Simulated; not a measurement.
**CdAg: stress in a strained cell**

CdAg is deformed so: zz strain of +1 %. What stress and forces result, by LAPW, PAW and all-electron datasets made for the crystal?

Method: DFT PBEsol, scalar-relativistic.

## (1) The system as given

It takes space group Pm-3m (No. 221, cubic). Conventional cell: a = 3.330 Å, b = 3.330 Å, c = 3.330 Å, α = 90.00°, β = 90.00°, γ = 90.00°. Around Cd (site symmetry m-3m) lie 8 Ag at 2.88 Å. Ag (site symmetry m-3m) is surrounded by 8 Cd at 2.88 Å.

Coordinates:

```xyz
2
Lattice="3.3300 0.0000 0.0000 0.0000 3.3300 0.0000 0.0000 0.0000 3.3300" Properties=species:S:1:pos:R:3 pbc="T T T"
Cd    1.6650    1.6650    1.6650
Ag    0.0000    0.0000    0.0000
```

Atoms are numbered in the order of the input: Cd1, Ag2.

## (2) The deformed structure

Space group Pm-3m before, P4/mmm after.

## (3) LAPW, all electrons

Input file input.yaml:

```yaml
crystal:
  lattice:
    - [3.33, 0.0, 0.0]
    - [0.0, 3.33, 0.0]
    - [0.0, 0.0, 3.3633]
  atoms:
    - { symbol: Cd, position: [0.5, 0.5, 0.5] }
    - { symbol: Ag, position: [0.0, 0.0, 0.0] }
kpoints:
  mp_grid: { grid: [12, 12, 12] }
  band_path:
    path:
      - [0.0, 0.0, 0.0]
      - [0.0, 0.5, 0.0]
      - [0.5, 0.5, 0.0]
      - [0.0, 0.0, 0.0]
      - [0.0, 0.0, 0.5]
      - [0.0, 0.5, 0.5]
      - [0.5, 0.5, 0.5]
      - [0.0, 0.0, 0.5]
      - [0.0, 0.5, 0.0]
    npoints: 5
scf:
  occupations: { method: fermi_dirac, width: 0.05 }
hamiltonian:
  xc: pbesol
  pseudopotentials: { kind: all_electron, lapw: { basis_error: 0.00025 } }
output:
  forces: true
  stress: true
  eigenvalues: true
```

Command:

```console
$ dft run input.yaml --threads 1 --pin off --max-ram 3072MiB --backend cpu --events-out ev --progress --plain --runs-dir out
```

Log:

```text
LAPW: plane waves up to 8.511 Å⁻¹, error target 2.5e-4 eV per atom; small_component_spin mean_spin; Ag in spheres of 1.446 Å, 29 of its electrons in bands, Dirac shells []; Cd in spheres of 1.447 Å, 20 of its electrons in bands, Dirac shells []
Engine: dft
Pseudopotentials: kind: all_electron
Pseudopotential: Cd, LAPW, valence charge 20, Koelling and Harmon's equation, gaussian nucleus
Pseudopotential: Ag, LAPW, valence charge 29, Koelling and Harmon's equation, gaussian nucleus
Functional definition: PBEsol
  exchange = pbesol_x
  correlation = pbesol_c
Crystal: 2 atoms, lattice volume = 37.295 Å³
Basis set: ecut = 275.9960033339062 eV, 389 PW (Γ), exchange–correlation at level 2
Bands: 30, of which v1, the nominal top of the filled ones, is band 25 counted from 1 (24 counted from 0)
Symmetry: 16 space group operations
Space group: P4/mmm (ITA 123), of the structure as read, at distance tolerance 3.3e-5 Å
k-points: 196 of 1728
Non-local potential: Cd, projectors of the file, none
Non-local potential: Ag, projectors of the file, none
Initial density: superposition of atomic densities (chi_scale 0.1, normalization cell, long waves kept (reshape's long-wave potential 0.00 eV rms))
Initial wavefunctions: plane waves of lowest kinetic energy (no species holds an atomic orbital)
Functional: x = pbesol(κ = 0.804, μ = 0.12345679012345678), c = pbesol(β = 0.046)
iter 1 solved again at ethr=2.18e-4 eV; its pass at ethr=1.00e-1 eV (dr2=1.07e-1 eV) is discarded
SCF iter   1: F=—  HF=-296753.602761 eV  |F-HF|=—  |Δ(HF+E_count)|=         —  Δρ=2.02e-2  dr2=1.08e-1  ethr=2.18e-4  ⟨swp⟩=3.0  Hψ=37698  notcnv=0
preconditioner: auto → Kerker (q_TF=auto, 2.855 Å⁻¹)  [metal: Δε(μ)=0.023 eV  Ē_g=13.271 eV  σ=0.050 eV  W_gap=0.12  n_scr=18 (ndim 8)  ℏωp=29.2 eV  f_vac=0.000  D(μ)=0.66/eV (n_scr^D=0)]
SCF iter   2: F=—  HF=-296753.328836 eV  |F-HF|=—  |Δ(HF+E_count)|=   2.74e-1  Δρ=9.26e-3  dr2=5.40e-2  ethr=2.18e-4  ⟨swp⟩=2.2  Hψ=17863  notcnv=0
SCF iter   3: F=—  HF=-296753.234520 eV  |F-HF|=—  |Δ(HF+E_count)|=   9.43e-2  Δρ=7.71e-3  dr2=2.41e-2  ethr=1.10e-4  ⟨swp⟩=2.0  Hψ=16720  notcnv=0
SCF iter   4: F=—  HF=-296753.229589 eV  |F-HF|=—  |Δ(HF+E_count)|=   4.93e-3  Δρ=4.32e-3  dr2=1.04e-2  ethr=4.93e-5  ⟨swp⟩=2.0  Hψ=16711  notcnv=0
SCF iter   5: F=—  HF=-296753.227144 eV  |F-HF|=—  |Δ(HF+E_count)|=   2.44e-3  Δρ=2.25e-3  dr2=2.98e-3  ethr=2.12e-5  ⟨swp⟩=2.0  Hψ=16433  notcnv=0
iter 6 solved again at ethr=4.53e-7 eV; its pass at ethr=6.09e-6 eV (dr2=2.22e-4 eV) is discarded
SCF iter   6: F=—  HF=-296753.227308 eV  |F-HF|=—  |Δ(HF+E_count)|=   1.64e-4  Δρ=5.92e-4  dr2=2.22e-4  ethr=4.53e-7  ⟨swp⟩=2.0  Hψ=28627  notcnv=0
SCF iter   7: F=—  HF=-296753.227278 eV  |F-HF|=—  |Δ(HF+E_count)|=   3.04e-5  Δρ=2.45e-4  dr2=3.20e-5  ethr=4.53e-7  ⟨swp⟩=2.0  Hψ=16755  notcnv=0
SCF iter   8: F=—  HF=-296753.227274 eV  |F-HF|=—  |Δ(HF+E_count)|=   3.21e-6  Δρ=6.12e-5  dr2=2.45e-6  ethr=6.52e-8  ⟨swp⟩=2.0  Hψ=16755  notcnv=0
SCF iter   9: F=—  HF=-296753.227274 eV  |F-HF|=—  |Δ(HF+E_count)|=   4.37e-8  Δρ=2.35e-5  dr2=2.51e-7  ethr=4.99e-9  ⟨swp⟩=2.0  Hψ=16755  notcnv=0
SCF iter  10: F=-296753.227274 eV  HF=-296753.227274 eV  |F-HF|=5.81e-8  |Δ(HF+E_count)|=   2.82e-8  Δρ=8.59e-6  dr2=3.54e-8  ethr=5.11e-10  ⟨swp⟩=2.0  Hψ=16755  notcnv=0
SCF 1 converged in 10 iterations: F = -296753.227274 eV  dr2 = 3.54e-8
NSCF: frozen V_eff on 41 k-points
SCF converged after 10 iterations
Free energy (F): -296753.227274 eV
Harris-Foulkes:  -296753.227274 eV  (|F-HF|=5.81e-8)
Internal energy: -296753.222679 eV  (E = F + TS)
E sigma→0 (E₀):  -296753.224977 eV
Entropy (-TS):   -0.004595 eV (-2.298 meV/atom)
Fermi energy:    17.704132 eV
--- Per-component energies (eV) ---
  E_band       = -3943.501816
  E_kinetic    = 310552.680087
  E_xc         = -8135.608163
  E_electrostatic = -599170.294604  (all electrons and nuclei)
  E_smearing   = -0.004595  (= −TS)
  E_closure    = 0.000000  (closes the sum)
  E_atoms      = -296748.580085  (free atoms, spherical and without spin; not in F)
  Σ components = -296753.227274   (vs F -296753.227274, Δ=0.00e0)
  Basis errors (estimates in eV, not in F): energy 6.4e-5 per atom: plane waves 5.5e-5 (2.9e-5 summed), levels above the bands 3.9e-41, relativity 2.8e-9, radial functions 9.3e-6, core shells 1.5e-7; eigenvalues (radial functions only) 1.1e-6; not estimated: angular momenta, meshes, grids; target (lapw.basis_error) 2.5e-4; muffin-tin radii Ag 1.446 Å, Cd 1.447 Å
--- Forces (eV/Å), atoms counted from 1 ---
  atom   1  Cd    -0.00000000    -0.00000000    -0.00000000
  atom   2  Ag    -0.00000000     0.00000000     0.00000000
  max |Σ_I F_I| component: 1.53e-30 eV/Å
--- Stress (GPa, compression-positive) ---
       -2.456080      -0.000000      -0.000000
       -0.000000      -2.456080      -0.000000
       -0.000000      -0.000000      -2.652214
  P = ⅓ Tr σ = -2.5215 GPa (-25.215 kbar)
--- Band table (eV; the first three rows and the last of 196) ---
  k-point 0: bands = ["-338.0395", "-338.0395", "-338.0384", "-338.0315", "-338.0306", "-84.9776", "-74.5949", "-46.0564", "-46.0560", "-46.0560", "-38.0879", "-38.0844", "-38.0844", "8.4085", "8.4180", "8.9850", "9.1047", "9.1047", "9.1213", "12.6006", "12.6242", "13.4879", "13.4879", "13.4967", "22.5100", "22.7819", "22.7819", "27.1893", "28.4058", "28.5488"]
  k-point 1: bands = ["-338.0395", "-338.0395", "-338.0384", "-338.0315", "-338.0306", "-84.9776", "-74.5948", "-46.0568", "-46.0560", "-46.0560", "-38.0888", "-38.0843", "-38.0843", "8.4224", "8.4522", "9.0914", "9.0970", "9.0970", "9.1289", "12.5855", "12.6454", "13.4390", "13.4390", "13.4859", "21.6786", "22.9684", "22.9684", "27.6167", "28.5682", "28.9539"]
  k-point 2: bands = ["-338.0395", "-338.0395", "-338.0384", "-338.0315", "-338.0306", "-84.9775", "-74.5947", "-46.0581", "-46.0558", "-46.0558", "-38.0912", "-38.0842", "-38.0842", "8.4609", "8.5413", "9.0758", "9.0758", "9.1500", "9.4123", "12.5439", "12.7048", "13.3105", "13.3105", "13.4562", "20.0512", "23.5081", "23.5081", "27.8469", "28.6275", "30.8005"]
  k-point 195: bands = ["-338.0395", "-338.0395", "-338.0384", "-338.0315", "-338.0306", "-84.9767", "-74.5931", "-46.0628", "-46.0628", "-46.0621", "-38.0988", "-38.0973", "-38.0973", "8.6265", "8.6382", "8.6382", "9.5002", "9.5160", "12.0288", "12.0406", "12.0406", "13.7496", "13.7760", "20.0660", "21.8447", "21.8447", "21.8868", "21.9716", "21.9716", "22.0057"]
```

Wall time 76 s (1 thread of Intel Xeon Platinum 8488C (Sapphire Rapids), shared host); peak memory 0.93 GiB.

Read from it: pressure -2.52 GPa; no gap.

## (4) PAW with frozen cores

Input file input.yaml:

```yaml
crystal:
  lattice:
    - [3.33, 0.0, 0.0]
    - [0.0, 3.33, 0.0]
    - [0.0, 0.0, 3.3633]
  atoms:
    - { symbol: Cd, position: [0.5, 0.5, 0.5] }
    - { symbol: Ag, position: [0.0, 0.0, 0.0] }
kpoints:
  mp_grid: { grid: [12, 12, 12] }
scf:
  occupations: { method: fermi_dirac, width: 0.05 }
hamiltonian:
  xc: pbesol
  pseudopotentials: { kind: paw }
output:
  forces: true
  stress: true
  eigenvalues: true
  efg: { contact_densities: true }
  write_density: true
  write_potential: true
  elf: true
  volumetric_format: npy
```

Command:

```console
$ dft run input.yaml --threads 1 --pin off --max-ram 3072MiB --backend cpu --events-out ev --progress --plain --runs-dir out
```

Log:

```text
Ag, Cd: output.efg is read without spin–orbit coupling, which moves field gradients at and beside such atoms by some per cent and up to a factor of two; PAW files take it under magnetization.noncollinear and magnetization.spin_orbit
[... 1 set-up line as earlier in the session ...]
Pseudopotentials: kind: paw
Pseudopotential: Cd, paw, valence charge 20, recommended cutoff 420 eV (normal)
Pseudopotential: Ag, paw, valence charge 19, recommended cutoff 420 eV (normal)
[... 3 set-up lines as earlier in the session ...]
Crystal: 2 atoms, lattice volume = 37.295 Å³
Basis set: ecut = 420 eV, 739 PW (Γ), exchange–correlation on 48×48×48 points (8 copies of the dense FFT grid, shifted against one another)
Bands: 24, of which v1, the nominal top of the filled ones, is band 20 counted from 1 (19 counted from 0)
[... 2 set-up lines as earlier in the session ...]
k-points: 196 of 1728
Non-local potential: Cd, projectors of the file, l = 0: 3, l = 1: 2, l = 2: 2, l = 3: 1
Non-local potential: Ag, projectors of the file, l = 0: 3, l = 1: 2, l = 2: 2, l = 3: 1
PAW form: soft (Blöchl's): semilocal exchange-correlation on the pseudo side does not see the compensation charge
PAW frozen core: Cd, regenerated for the run's functional, and the local potential with it (the file was generated under x = pbe(κ = 0.804, μ = 0.2195149727645171), c = pbe(β = 0.06672455060314922))
PAW frozen core: Ag, regenerated for the run's functional, and the local potential with it (the file was generated under x = pbe(κ = 0.804, μ = 0.2195149727645171), c = pbe(β = 0.06672455060314922))
PAW one-centre angular grid: Cd, 590 points (default); XC on 64 Gauss nodes
PAW one-centre angular grid: Ag, 590 points (default); XC on 64 Gauss nodes
Initial density: superposition of atomic densities (neutral atoms: chi_scale 0, normalization atom), corrected by the library's trained network
Initial wavefunctions: pseudopotential atomic-orbital guess
[... 1 set-up line as earlier in the session ...]
SCF iter   1: F=—  HF=-15706.463064 eV  |F-HF|=—  |Δ(HF+E_count)|=         —  Δρ=7.04e-3  dr2=1.47e-2  ethr=1.77e-3  ⟨swp⟩=5.9  Hψ=18379  notcnv=0
preconditioner: auto → Kerker (q_TF=auto, 2.749 Å⁻¹)  [metal: Δε(μ)=0.002 eV  Ē_g=12.770 eV  σ=0.050 eV  W_gap=0.01  n_scr=18 (ndim 8)  ℏωp=29.2 eV  f_vac=0.000  D(μ)=0.57/eV (n_scr^D=0)]
SCF iter   2: F=—  HF=-15706.459331 eV  |F-HF|=—  |Δ(HF+E_count)|=   3.73e-3  Δρ=2.02e-3  dr2=1.04e-3  ethr=3.76e-5  ⟨swp⟩=2.9  Hψ=9795  notcnv=0  defer=37
SCF iter   3: F=—  HF=-15706.459068 eV  |F-HF|=—  |Δ(HF+E_count)|=   2.64e-4  Δρ=7.29e-4  dr2=8.16e-5  ethr=2.67e-6  ⟨swp⟩=2.2  Hψ=6182  notcnv=0  defer=37
SCF iter   4: F=—  HF=-15706.459083 eV  |F-HF|=—  |Δ(HF+E_count)|=   1.47e-5  Δρ=1.15e-4  dr2=4.54e-6  ethr=2.09e-7  ⟨swp⟩=2.7  Hψ=8217  notcnv=0  defer=37
SCF iter   5: F=—  HF=-15706.459082 eV  |F-HF|=—  |Δ(HF+E_count)|=   5.17e-7  Δρ=3.87e-5  dr2=4.28e-7  ethr=1.16e-8  ⟨swp⟩=2.5  Hψ=7490  notcnv=0  defer=37
SCF iter   6: F=-15706.459082 eV  HF=-15706.459082 eV  |F-HF|=2.06e-8  |Δ(HF+E_count)|=   6.37e-8  Δρ=1.03e-5  dr2=3.97e-8  ethr=2.56e-10  ⟨swp⟩=8.0  Hψ=25211  notcnv=0
SCF 1 converged in 6 iterations: F = -15706.459082 eV  dr2 = 3.97e-8
SCF converged after 6 iterations
Free energy (F): -15706.459082 eV
Harris-Foulkes:  -15706.459082 eV  (|F-HF|=2.06e-8)
Internal energy: -15706.454489 eV  (E = F + TS)
E sigma→0 (E₀):  -15706.456785 eV
Entropy (-TS):   -0.004593 eV (-2.297 meV/atom)
Fermi energy:    16.389017 eV
--- Per-component energies (eV) ---
  E_band       = -614.465080
  E_kinetic    = 1031.634451
  E_local      = -5007.895331  (includes V_loc(G=0)·N_el)
  E_nonlocal   = 117.708259
  E_hartree    = 2324.316545
  E_xc         = -359.629592
  E_vxc        = -456.068506  (∫ρ·V_xc dr)
  E_paw        = -7846.952907  (= ΣΔE_a)
  E_vpaw       = -948.488880  (= ΣTr[D̂ρ^β])
  E_aug_tail   = 0.000304  (compensation charges beyond the density's cutoff)
  E_ewald      = -5966.300917
  E_core_change = 0.664699  (= ΣΔE_core)
  E_smearing   = -0.004593  (= −TS)
  E_closure    = -0.000000  (closes the sum)
  Σ components = -15706.459082   (vs F -15706.459082, Δ=0.00e0)
--- Forces (eV/Å), atoms counted from 1 ---
  atom   1  Cd     0.00000000    -0.00000000    -0.00000000
  atom   2  Ag    -0.00000000     0.00000000     0.00000000
  max |Σ_I F_I| component: 7.57e-29 eV/Å
--- Stress (GPa, compression-positive) ---
       -2.438721      -0.000000      -0.000000
       -0.000000      -2.438721      -0.000000
       -0.000000      -0.000000      -2.634644
  P = ⅓ Tr σ = -2.5040 GPa (-25.040 kbar)
--- PAW observables at the nuclei: V_zz in 10²¹ V/m², potentials from the cell's mean, atoms counted from 1 ---
  atom   1  Cd V_zz =    +0.103236   η = 0.0000   by run symmetry: allowed
            electrostatic potential = -7712.429531 V   contact ρ = 1034401.333035 e/Å³
  atom   2  Ag V_zz =    +0.244711   η = 0.0000   by run symmetry: allowed
            electrostatic potential = -7481.500564 V   contact ρ = 946999.923953 e/Å³
--- Band table (eV; the first three rows and the last of 196) ---
  k-point 0: bands = ["-86.2958", "-75.9122", "-47.3735", "-47.3732", "-47.3732", "-39.4069", "-39.4033", "-39.4033", "7.0939", "7.1035", "7.6687", "7.7902", "7.7902", "7.8067", "11.2862", "11.3098", "12.1733", "12.1733", "12.1822", "21.1975", "21.4695", "21.4695", "25.8715", "27.0890"]
  k-point 1: bands = ["-86.2958", "-75.9122", "-47.3740", "-47.3732", "-47.3732", "-39.4078", "-39.4032", "-39.4032", "7.1078", "7.1376", "7.7752", "7.7824", "7.7824", "7.8144", "11.2712", "11.3310", "12.1244", "12.1244", "12.1714", "20.3652", "21.6559", "21.6559", "26.2993", "27.2515"]
  k-point 2: bands = ["-86.2958", "-75.9121", "-47.3753", "-47.3730", "-47.3730", "-39.4102", "-39.4031", "-39.4031", "7.1464", "7.2268", "7.7613", "7.7613", "7.8355", "8.0961", "11.2296", "11.3904", "11.9960", "11.9960", "12.1418", "18.7369", "22.1953", "22.1953", "26.5300", "27.3112"]
  k-point 195: bands = ["-86.2949", "-75.9105", "-47.3800", "-47.3800", "-47.3792", "-39.4178", "-39.4161", "-39.4161", "7.3119", "7.3237", "7.3237", "8.1859", "8.2017", "10.7145", "10.7262", "10.7262", "12.4352", "12.4616", "18.7506", "20.5310", "20.5310", "20.5731", "20.6559", "20.6559"]
```

Run time: 7.9 s. Hardware: 1 thread of Intel Xeon Platinum 8488C (Sapphire Rapids), shared host; peak memory 0.52 GiB.

Read from it: pressure -2.50 GPa; no gap; Vzz Cd1 0.10 (η = 0.00), Ag2 0.24 (η = 0.00) (10²¹ V/m²).

Density in a lattice plane of the grid's cell (edges 3.33 and 3.36 Å, at 0.000 of the third edge), which holds Ag.

Values in e/Å³, 12 rows by 12 columns:
```
15.74 11.78  5.23  1.35  0.37  0.16  0.13  0.16  0.37  1.35  5.23 11.78
 6.98  5.15  2.22  0.67  0.26  0.15  0.13  0.15  0.26  0.67  2.22  5.15
 1.73  1.30  0.66  0.32  0.18  0.13  0.12  0.13  0.18  0.32  0.66  1.30
 0.41  0.35  0.26  0.18  0.14  0.13  0.12  0.13  0.14  0.18  0.26  0.35
 0.16  0.16  0.15  0.13  0.13  0.13  0.13  0.13  0.13  0.13  0.15  0.16
 0.13  0.13  0.12  0.12  0.12  0.13  0.13  0.13  0.12  0.12  0.12  0.13
 0.16  0.16  0.15  0.13  0.13  0.13  0.13  0.13  0.13  0.13  0.15  0.16
 0.41  0.35  0.26  0.18  0.14  0.13  0.12  0.13  0.14  0.18  0.26  0.35
 1.73  1.30  0.66  0.32  0.18  0.13  0.12  0.13  0.18  0.32  0.66  1.30
 6.98  5.15  2.22  0.67  0.26  0.15  0.13  0.15  0.26  0.67  2.22  5.15
15.74 11.78  5.23  1.35  0.37  0.16  0.13  0.16  0.37  1.35  5.23 11.78
21.11 15.82  7.12  1.82  0.43  0.17  0.14  0.17  0.43  1.82  7.12 15.82
```
Columns run along the first of these edges and rows up along the second, over one cell in 12 and 12 even steps from the bottom left corner. Atoms in the plane (fractional): Ag at (0.00, 0.00).

ELF in the same plane.

Ten even steps from '0' (0.17) to '9' (0.87):
```
987654210000000001245678
776543210000000001234567
665432100000000000123456
444321000000000000012344
322110000000000000001122
110000000000000000000001
000000000000000000000000
000000000000000000000000
000000000000000000000000
000000000000000000000000
000000000000000000000000
000000000000000000000000
000000000000000000000000
110000000000000000000001
322110000000000000001122
444321000000000000012344
665432100000000000123456
776543210000000001234567
987654210000000001245678
998754310000000001345789
```
Columns run along the first of these edges and rows up along the second, over one cell in 24 and 20 even steps from the bottom left corner. Atoms in the plane (fractional): Ag at (0.00, 0.00).

Both are smooth fields of the valence electrons: close to the nuclei they are not physical.

(Continued in part 2 of 2.)
